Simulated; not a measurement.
**InH₂+ (singlet): one geometry, many settings**

Aim: run InH₂+ (singlet) at one geometry under a spread of methods and options, and see what each costs and gives.

Program: an electronic-structure code, Gaussian basis. Level of theory: the settings change from run to run. These are calculated values, not measurements.

9 further runs of the same task are left out: 2 for a known fault of the program, 2 that didn't finish, 5 set aside as unsound or not needed.

## 1. The geometry

The geometry is a PBE0/def2-TZVP stationary point (not a proven minimum) of the parent state, kept for this charge and spin. No spin-orbit coupling is included. Elements past krypton take def2 core potentials.

3 atoms, charge 1, spin multiplicity 1.

Atoms are counted from 1 here; the program's logs count them from 0.

Bond lengths: In1–H2 1.966 Å, In1–H3 1.966 Å. Angles: H2–In1–H3 71.1°.

## 2. NEVPT2(10,7)/def2-SVP

File in.yaml:

```yaml
crystal:
  periodic: [false, false, false]
  atoms:
    - {symbol: In, position_ang: [0.000000, 0.000000, -0.027604]}
    - {symbol: H, position_ang: [0.000000, 1.143293, 1.572214]}
    - {symbol: H, position_ang: [0.000000, -1.143293, 1.572214]}
basis:
  gaussian: {orbitals: def2-SVP}
total_charge: 1
correlation: {method: sc_nevpt2, electrons: all, active_space: {window: {electrons: 10, orbitals: 7}}}
```

Started as:

```
dft run in.yaml --threads 1 --pin off --events-out ev --progress --plain --max-ram 2393MiB
```

What it wrote:

```text
Functional definition: HF
  name "HF"
  cite "Fock, Z. Phys. 61, 126 (1930) doi:10.1007/BF01340294"
  parent pbe
  exchange = exact_x
  correlation = 0
441 factors; integrals over basis functions are off by at most 5.4e-4 eV
mean field evaluation 1: about -5167.7634 eV, gradient 1.2e1 eV
mean field evaluation 2: about -5167.7673 eV, gradient 1.2e1 eV
mean field evaluation 4: about -5168.5936 eV, gradient 8.9e-1 eV
mean field evaluation 8: about -5168.5999 eV, gradient 2.1e-3 eV
mean field -5168.59986079 eV, -189.9425414810 hartree, gradient 6.4e-6 eV, S^2 0.000000; 0 other end points of the search recorded, 0 dependent functions left out; unrestricted orbitals would lower it
reference -5168.59986079 eV, -189.9425414810 hartree; 11, 11 occupied and 25, 25 virtual orbitals, 441 factors
state -5170.76832698 eV, -190.0222311437 hartree
state -5170.76832698 eV, -190.0222311437 hartree; corrected -5172.03559829 eV, -190.0688025055 hartree
WARN: 2 active orbitals are nearly empty or full. The corrections depend on them more than the energy does, and are more stable in an active space without them
Total energy: -5172.03559829 eV, -190.0688025055 hartree
```

It took 1.4 s on 1 thread of Arm Neoverse V2, shared host.

From the report: 225 determinants; active occupations 2.00, 2.00, 2.00, 1.93, 1.61, 0.39, 0.07. The report marks this result as in doubt.

## 3. BCCD(T) on RHF/def2-TZVPP

in.yaml, as its differences from that of step 2:

```diff
@@ -7,4 +7,6 @@
 basis:
-  gaussian: {orbitals: def2-SVP}
+  gaussian: {orbitals: def2-TZVPP}
 total_charge: 1
-correlation: {method: sc_nevpt2, electrons: all, active_space: {window: {electrons: 10, orbitals: 7}}}
+magnetization: {spin_polarized: false}
+correlation: {method: bccd_t, electrons: outside_noble_gas}
+scf: {lower_state_search: off}
```

Launched as before.

What it wrote (excerpt; [...] marks lines left out):

```text
Functional definition: HF
  name "HF"
  cite "Fock, Z. Phys. 61, 126 (1930) doi:10.1007/BF01340294"
  parent pbe
[...]
631 factors; integrals over basis functions are off by at most 8.2e-4 eV
[...]
mean field -5168.89176497 eV, -189.9532687620 hartree, gradient 2.3e-6 eV, S^2 0.000000; 0 other end points of the search recorded, 0 dependent functions left out
9 core orbitals not correlated: weight in the atoms' cores, before any rotation towards them, 0.999 or more for the frozen orbitals, at most 0.000 for the correlated occupied ones
reference -5168.89176497 eV, -189.9532687620 hartree; 2, 2 occupied and 67, 67 virtual orbitals, 631 factors
second order -1.89928132 eV of doubles, -0.00000000 eV of singles
cycle   1  -2.31329231 eV  change   -4.1e-1 eV  update   8.7e-2
[...]
cycle  13  -2.76425783 eV  change    2.7e-7 eV  update   8.2e-7
perturbative correction -0.09075346 eV, -0.0033351281 hartree
Total energy: -5171.74677626 eV, -190.0581884917 hartree
Checks for a lower state left out: stability, starts, cluster_reference, orbital_swaps, neighbouring_geometries, increment
```

It took 1.2 s on 1 thread of Arm Neoverse V2, shared host.

From the report: correlation -2.8550 eV; largest double amplitude 0.28.

## 4. CASCI(4,4)/def2-mTZVP

File in.yaml:

```yaml
crystal:
  periodic: [false, false, false]
  atoms:
    - {symbol: In, position_ang: [0.000000, 0.000000, -0.027604]}
    - {symbol: H, position_ang: [0.000000, 1.143293, 1.572214]}
    - {symbol: H, position_ang: [0.000000, -1.143293, 1.572214]}
basis:
  gaussian: {orbitals: def2-mTZVP}
total_charge: 1
correlation: {active_space: {window: {electrons: 4, orbitals: 4}, fixed_orbitals: true}}
output: {forces: true}
```

Launched as before.

What it wrote (excerpt; [...] marks lines left out):

```text
Functional definition: HF
  name "HF"
  cite "Fock, Z. Phys. 61, 126 (1930) doi:10.1007/BF01340294"
  parent pbe
[...]
509 factors; integrals over basis functions are off by at most 1.4e-4 eV
[...]
mean field -5168.63466636 eV, -189.9438205625 hartree, gradient 4.6e-6 eV, S^2 0.000000; 0 other end points of the search recorded, 0 dependent functions left out
reference -5168.63466636 eV, -189.9438205625 hartree; 11, 11 occupied and 31, 31 virtual orbitals, 509 factors
state -5168.98708952 eV, -189.9567718746 hartree
[...]
Total energy: -5168.98708952 eV, -189.9567718746 hartree
Atom 0 at     0.000000     0.000000    -0.027604 Å, force    -0.000000    -0.000000     4.002318 eV/Å
Atom 1 at     0.000000     1.143293     1.572214 Å, force     0.000000     1.154280    -2.001159 eV/Å
Atom 2 at     0.000000    -1.143293     1.572214 Å, force    -0.000000    -1.154280    -2.001159 eV/Å
Dipole moment:    -0.000000     0.000000    -0.553551 e Å
```

It took 0.57 s on 1 thread of Arm Neoverse V2, shared host.

From the report: 10 determinants; active occupations 1.98, 1.94, 0.08, 0.00.

## 5. CCSD on UHF/def2-SVP

File in.yaml:

```yaml
crystal:
  periodic: [false, false, false]
  atoms:
    - {symbol: In, position_ang: [0.000000, 0.000000, -0.027604]}
    - {symbol: H, position_ang: [0.000000, 1.143293, 1.572214]}
    - {symbol: H, position_ang: [0.000000, -1.143293, 1.572214]}
basis:
  gaussian: {orbitals: def2-SVP, fitting: {mean_field: def2-universal-jkfit}, point_charges: [{charge: 0.50, position_ang: [4.883, 0.845, 0.924]}]}
total_charge: 1
magnetization: {spin_polarized: true, initial_magnetization: 0}
hamiltonian: {pseudopotentials: {relativity: scalar}}
correlation: {method: ccsd, electrons: outside_noble_gas, diis_vectors: 4}
```

Same command.

What it wrote (excerpt; [...] marks lines left out):

```text
Functional definition: HF
  name "HF"
  cite "Fock, Z. Phys. 61, 126 (1930) doi:10.1007/BF01340294"
  parent pbe
[...]
254 factors; integrals over basis functions are off by at most 4.7e-1 eV
[...]
mean field -5168.75826924 eV, -189.9483628845 hartree, gradient 2.5e-6 eV, S^2 1.055276; 9 other end points of the search recorded, 0 dependent functions left out
determinant -5168.75826924 eV, -189.9483628845 hartree, with singles and doubles -5170.04990625 eV, -189.9958296690 hartree
determinant -5167.88276436 eV, -189.9161886736 hartree, with singles and doubles -5169.74530086 eV, -189.9846356273 hartree
determinant -5165.78994634 eV, -189.8392790300 hartree, with singles and doubles -5166.54851671 eV, -189.8671559766 hartree
determinant -5168.75826924 eV, -189.9483628845 hartree, with singles and doubles -5170.05447037 eV, -189.9959973974 hartree
determinant -5167.88276436 eV, -189.9161886736 hartree, with singles and doubles -5169.89135725 eV, -189.9900031008 hartree
determinant -5167.19074275 eV, -189.8907573484 hartree, with singles and doubles -5169.85154859 eV, -189.9885401595 hartree
9 core orbitals not correlated: weight in the atoms' cores, before any rotation towards them, 0.997 or more for the frozen orbitals, at most 0.003 for the correlated occupied ones
reference -5168.75826924 eV, -189.9483628845 hartree; 2, 2 occupied and 25, 25 virtual orbitals, 254 factors
second order -0.75611279 eV of doubles, -0.00000000 eV of singles
cycle   1  -1.29620144 eV  change   -3.1e-7 eV  update   2.4e-6
WARN: the results are in doubt because among natural orbitals full CI differs from the method by +0.102 eV
Total energy: -5170.05447068 eV, -189.9959974088 hartree
Relativity: scalar
In doubt: among natural orbitals full CI differs from the method by +0.102 eV
```

It took 1.1 s on 1 thread of Arm Neoverse V2, shared host.

From the report: ⟨S²⟩ of the determinant 1.055 (pure singlet: 0.00); correlation -1.2962 eV; T1 0.048; largest double amplitude 0.11. The determinant is far from a pure spin state, so its energy mixes those of several spin states (harmless only where they are near-degenerate, as at dissociation). The program marks this result as in doubt; its last lines say why.

## 6. BCCD(T) on RHF/def2-TZVPP

File in.yaml:

```yaml
crystal:
  periodic: [false, false, false]
  atoms:
    - {symbol: In, position_ang: [0.000000, 0.000000, -0.027604]}
    - {symbol: H, position_ang: [0.000000, 1.143293, 1.572214]}
    - {symbol: H, position_ang: [0.000000, -1.143293, 1.572214]}
basis:
  gaussian: {orbitals: def2-TZVPP}
total_charge: 1
magnetization: {spin_polarized: false}
correlation: {method: bccd_t, electrons: outside_noble_gas}
accuracy: high
output: {forces: true}
```

Same command.

What it wrote (excerpt; [...] marks lines left out):

```text
Functional definition: HF
  name "HF"
  cite "Fock, Z. Phys. 61, 126 (1930) doi:10.1007/BF01340294"
  parent pbe
[...]
1423 factors; integrals over basis functions are off by at most 3.1e-9 eV
[...]
mean field -5168.89176704 eV, -189.9532688379 hartree, gradient 1.2e-8 eV, S^2 0.000000; 1 other end points of the search recorded, 0 dependent functions left out; unrestricted orbitals would lower it
determinant -5168.89176704 eV, -189.9532688379 hartree, with singles and doubles -5171.74056049 eV, -190.0579600663 hartree
determinant -5165.72853543 eV, -189.8370222205 hartree, with singles and doubles -5171.28710424 eV, -190.0412958566 hartree
determinant -5168.89176704 eV, -189.9532688379 hartree, with singles and doubles -5171.66225540 eV, -190.0550824074 hartree
determinant -5165.72853543 eV, -189.8370222205 hartree, with singles and doubles -5171.25698384 eV, -190.0401889524 hartree
[...]
unrestricted determinant -5170.36684071 eV, -190.0074767955 hartree, S^2 1.0593
9 core orbitals not correlated: weight in the atoms' cores, before any rotation towards them, 0.999 or more for the frozen orbitals, at most 0.000 for the correlated occupied ones
reference -5168.89176704 eV, -189.9532688379 hartree; 2, 2 occupied and 67, 67 virtual orbitals, 1423 factors
second order -1.89929318 eV of doubles, -0.00000000 eV of singles
cycle   1  -2.76998133 eV  change    5.1e-4 eV  update   1.4e-2
[...]
cycle  23  -2.76425435 eV  change   6.1e-11 eV  update  9.9e-11
perturbative correction -0.09075342 eV, -0.0033351268 hartree
[...]
Total energy: -5171.74677481 eV, -190.0581884386 hartree
Atom 0 at     0.000000     0.000000    -0.027604 Å, force    -0.000000     0.000000     2.339595 eV/Å
Atom 1 at     0.000000     1.143293     1.572214 Å, force    -0.000000     1.020604    -1.169797 eV/Å
Atom 2 at     0.000000    -1.143293     1.572214 Å, force     0.000000    -1.020604    -1.169797 eV/Å
Dipole moment:     0.000000    -0.000000    -0.307894 e Å
```

It took 19 s on 1 thread of Arm Neoverse V2, shared host; peak memory 0.58 GiB.

From the report: correlation -2.8550 eV; largest double amplitude 0.28.

## 7. CCSD(T) on RHF/def2-TZVPP

in.yaml, as its differences from that of step 6:

```diff
@@ -10,3 +10,3 @@
 magnetization: {spin_polarized: false}
-correlation: {method: bccd_t, electrons: outside_noble_gas}
+correlation: {method: ccsd_t, electrons: outside_noble_gas}
 accuracy: high
```

The command is unchanged.

What it wrote (excerpt; [...] marks lines left out):

```text
Functional definition: HF
  name "HF"
  cite "Fock, Z. Phys. 61, 126 (1930) doi:10.1007/BF01340294"
  parent pbe
[...]
1423 factors; integrals over basis functions are off by at most 3.1e-9 eV
[...]
mean field -5168.89176704 eV, -189.9532688379 hartree, gradient 1.2e-8 eV, S^2 0.000000; 1 other end points of the search recorded, 0 dependent functions left out; unrestricted orbitals would lower it
determinant -5168.89176704 eV, -189.9532688379 hartree, with singles and doubles -5171.74056049 eV, -190.0579600663 hartree
determinant -5165.72853543 eV, -189.8370222205 hartree, with singles and doubles -5171.28710424 eV, -190.0412958566 hartree
determinant -5168.89176704 eV, -189.9532688379 hartree, with singles and doubles -5171.66225540 eV, -190.0550824074 hartree
determinant -5165.72853543 eV, -189.8370222205 hartree, with singles and doubles -5171.25698384 eV, -190.0401889524 hartree
[...]
unrestricted determinant -5170.36684071 eV, -190.0074767955 hartree, S^2 1.0593
9 core orbitals not correlated: weight in the atoms' cores, before any rotation towards them, 0.999 or more for the frozen orbitals, at most 0.000 for the correlated occupied ones
reference -5168.89176704 eV, -189.9532688379 hartree; 2, 2 occupied and 67, 67 virtual orbitals, 1423 factors
second order -1.89929318 eV of doubles, -0.00000000 eV of singles
cycle   1  -2.77048488 eV  change    3.5e-6 eV  update   2.9e-6
[...]
cycle  15  -2.77048296 eV  change   2.8e-10 eV  update  3.4e-10
perturbative correction -0.08470978 eV, -0.0031130270 hartree
[...]
Total energy: -5171.74695978 eV, -190.0581952358 hartree
Atom 0 at     0.000000     0.000000    -0.027604 Å, force     0.000000    -0.000000     2.337778 eV/Å
Atom 1 at     0.000000     1.143293     1.572214 Å, force     0.000000     1.021295    -1.168889 eV/Å
Atom 2 at     0.000000    -1.143293     1.572214 Å, force    -0.000000    -1.021295    -1.168889 eV/Å
Dipole moment:    -0.000000     0.000000    -0.307206 e Å
```

It took 16 s on 1 thread of Arm Neoverse V2, shared host; peak memory 0.43 GiB.

From the report: correlation -2.8552 eV; T1 0.043; largest double amplitude 0.28.

## 8. All runs side by side

Where basis and cores are those of an earlier FCI/def2-TZVPP run (-5171.7663 eV), and the state is the same kind, the miss against it is given. † marks a result that the program doubts.

| level | correlated | functions | energy (eV) | from FCI (meV) | time |
| --- | --- | --- | --- | --- | --- |
| NEVPT2(10,7)/def2-SVP † | all | 36 | -5172.0356 |  | 1.4 s |
| BCCD(T) on RHF/def2-TZVPP | outside noble gas | 78 | -5171.7468 | 19.5 | 1.2 s |
| CASCI(4,4)/def2-mTZVP |  | 42 | -5168.9871 |  | 0.57 s |
| CCSD on UHF/def2-SVP (beside a point charge, relativity set) † | outside noble gas | 36 | -5170.0545 |  | 1.1 s |
| BCCD(T) on RHF/def2-TZVPP | outside noble gas | 78 | -5171.7468 | 19.5 | 19 s |
| CCSD(T) on RHF/def2-TZVPP | outside noble gas | 78 | -5171.7470 | 19.3 | 16 s |

## 9. Summary of results

| quantity | value |
| --- | --- |
| runs | 6 |
| quickest | CASCI(4,4)/def2-mTZVP, 0.57 s |
| slowest | BCCD(T) on RHF/def2-TZVPP, 19 s |

Total energies in different bases, with other cores or another treatment of relativity can't be set against each other. BCCD(T) on RHF/def2-TZVPP took 33 times as long as CASCI(4,4)/def2-mTZVP; the jobs differ in more than the method. Among the correlated runs with a miss given, it spans +19 to +20 meV.
